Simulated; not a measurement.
# BPd2: one candidate of a structure search, part 3 of 3

Where does this trial cell of BPd2 go when cell and atoms are let free?

DFT PBE, scalar-relativistic, plane waves, PAW. Earlier steps stand in the parts before.

### Step 4. Spin check on a coarse mesh

The input, input.yaml:

```yaml
crystal:
  lattice:
    - [2.7000367114, 0.0, 0.0]
    - [0.0, 2.7000367114, 0.0]
    - [0.0, 0.0, 5.3486794755]
  atoms:
    - { symbol: B, position: [0.0, 0.0, 0.0] }
    - { symbol: Pd, position: [0.5, 0.5, 0.753836148], spin: 1.0 }
    - { symbol: Pd, position: [0.5, 0.5, 0.246163852], spin: 1.0 }
basis:
  ecutwfc: 420
kpoints:
  mp_grid: { grid: [6, 6, 4] }
hamiltonian:
  xc: pbe
scf:
  occupations: { method: gaussian, width: 0.1 }
  lower_state_search: "off"
output:
  forces: true
  stress: true
  eigenvalues: true
  populations: true
magnetization:
  spin_polarized: true
```

Run with:

```console
$ dft run input.yaml --threads 1 --pin off --max-ram 2560MiB --backend cpu --events-out ev --progress --plain --runs-dir out
```

What it wrote, shortened:

```text
[...]
SCF converged after 15 iterations
Magnetization: 0.0000 μB (19.5000 up, 19.5000 down)
Absolute magnetization: 0.0000 μB (∫|ρ↑−ρ↓|, with the PAW one-centre terms)
Spin contamination: 0.0000 ħ² per cell (⟨S²⟩ above its minimum at these occupations)
Per-site moments (μB) at R_I (Å): [(8.0989081327054e-7, 0.9566683784760892), (-7.190027419672912e-8, 0.9566683784760893), (-7.190027395241098e-8, 0.9566683784760892)]
[...]
       -0.217958       0.000000       0.000000
        0.000000      -0.217958       0.000000
        0.000000       0.000000      -0.118130
  P = ⅓ Tr σ = -0.1847 GPa (-1.847 kbar)
--- Band table (eV; the first three rows and the last of 60) ---
[... band rows left out ...]
[...]
--- Löwdin populations: 3 sites ---
  site symbol       q [e]    m [muB]
     0      B      4.1086     0.0000
     1     Pd     17.1697    -0.0000
     2     Pd     17.1697    -0.0000
  spilling = 0.014152 (of n_electrons = 39.000000)
```

It took 4 s on 1 thread of Intel Xeon Platinum 8375C at 2.90GHz (Ice Lake), shared host; peak memory 0.4 GiB.

Site by site:

```tsv
atom	Löwdin electrons
B1	4.11
Pd2	17.17
Pd3	17.17
```

The Löwdin counts miss 0.55 of the 39 electrons, which the atomic orbitals do not span, so they are no charges.

The same cell is solved with trial moments on Pd. The largest site moment that stays is 0.00 μB and the cell's total 0.00 μB. The workflow keeps spin only above 0.25 μB on a site, so the next run goes without spin.

### Step 5. Relaxation on the finer mesh

The end of the coarse run is made exact in the group found at a tolerance of 0.06 Å and reduced to its primitive cell.

The input, input.yaml:

```yaml
crystal:
  lattice:
    - [2.7000367114, 0.0, 0.0]
    - [0.0, 2.7000367114, 0.0]
    - [0.0, 0.0, 5.3486794755]
  atoms:
    - { symbol: B, position: [0.0, 0.0, 0.0] }
    - { symbol: Pd, position: [0.5, 0.5, 0.753836148] }
    - { symbol: Pd, position: [0.5, 0.5, 0.246163852] }
basis:
  ecutwfc: 420
kpoints:
  mp_grid: { grid: [18, 18, 10] }
hamiltonian:
  xc: pbe
scf:
  occupations: { method: gaussian, width: 0.1 }
output:
  forces: true
  stress: true
  eigenvalues: true
relax:
  adjacent_minimum: "off"
  f_tol: 0.01
  max_steps: 80
  cell: { stress_tol: 0.05 }
```

Run with:

```console
$ dft run input.yaml --threads 1 --pin off --max-ram 2560MiB --backend cpu --events-out ev --progress --plain --runs-dir out
```

What it wrote, shortened:

```text
Warning: RAYON_NUM_THREADS=1 ignored (pool sized by the plan → 1); use --threads N
[...]
[... 4 set-up lines as earlier in the session ...]
[...]
Crystal: 3 atoms, lattice volume = 38.993 Å³
[...]
  cell:  # Å, volume = 38.8972 Å³
    - [2.702277784727133, -3.8337300260042146e-35, 0.0]
    - [-3.8337300260042146e-35, 2.702277784727133, 0.0]
    - [0.0, 0.0, 5.326701819679424]
  atoms:
    - { symbol: B, position: [-1.1123508260721585e-36, 1.8865702203441698e-37, 5.405457190953484e-20] }
    - { symbol: Pd, position: [0.49999999999999994, 0.49999999999999994, 0.7533042840185743] }
    - { symbol: Pd, position: [0.49999999999999994, 0.49999999999999994, 0.24669571598142567] }
```

Run time: 45 s. Hardware: 1 thread of Intel Xeon Platinum 8375C at 2.90GHz (Ice Lake), shared host; peak memory 0.62 GiB.

Relaxation path:

| step | energy from step 1 (eV/cell) | largest force component (eV/Å) | pressure (GPa) | volume (Å³) |
| --- | --- | --- | --- | --- |
| 1 | 0.0000 | 0.0206 | -0.27 | 38.99 |
| 2 | -0.0006 | 0.0166 | 0.17 | 38.83 |
| 3 | -0.0009 | 0.0011 | -0.01 | 38.90 |
| 4 | -0.0008 | 0.0011 | -0.01 | 38.90 |

Step 1 is the start. Step 4 repeats the geometry before it on a plane-wave basis chosen anew for that cell, so its energy need not be comparable with the rows above.

|  | before | after | change |
| --- | --- | --- | --- |
| a (Å) | 2.700 | 2.702 | +0.1 % |
| b (Å) | 2.700 | 2.702 | +0.1 % |
| c (Å) | 5.349 | 5.327 | -0.4 % |
| volume (Å³/atom) | 13.00 | 12.97 | -0.2 % |
| shortest distance (Å) | 2.319 | 2.319 | 0.0 % |
| space group (0.01 Å) | P4/mmm | P4/mmm | same |

The run keeps the 16 symmetry operations of the start, so it could not have lowered the symmetry.

### Step 6. Summary of results

This closing draws on all 3 parts. Changes of volume or cell count from the first structure of part 1.

| quantity | value |
| --- | --- |
| symmetry at the end (tolerance 0.05 Å) | space group P4/mmm (No. 123) |
| conventional cell | a = 2.702 Å, b = 2.702 Å, c = 5.327 Å, α = 90.00°, β = 90.00°, γ = 90.00° |
| volume | 12.97 Å³/atom |
| energy over the elements | +0.09 eV/atom |
| gap on the mesh | none (metal) |

In words: The space group P4/mmm (No. 123) is kept, and the volume per atom grows by 18.4 % from the first guess. With a positive formation energy it can't be a ground state. No finished test with a distortion of lower symmetry is shown, so the end may be a saddle point. Other magnetic orders were not searched.
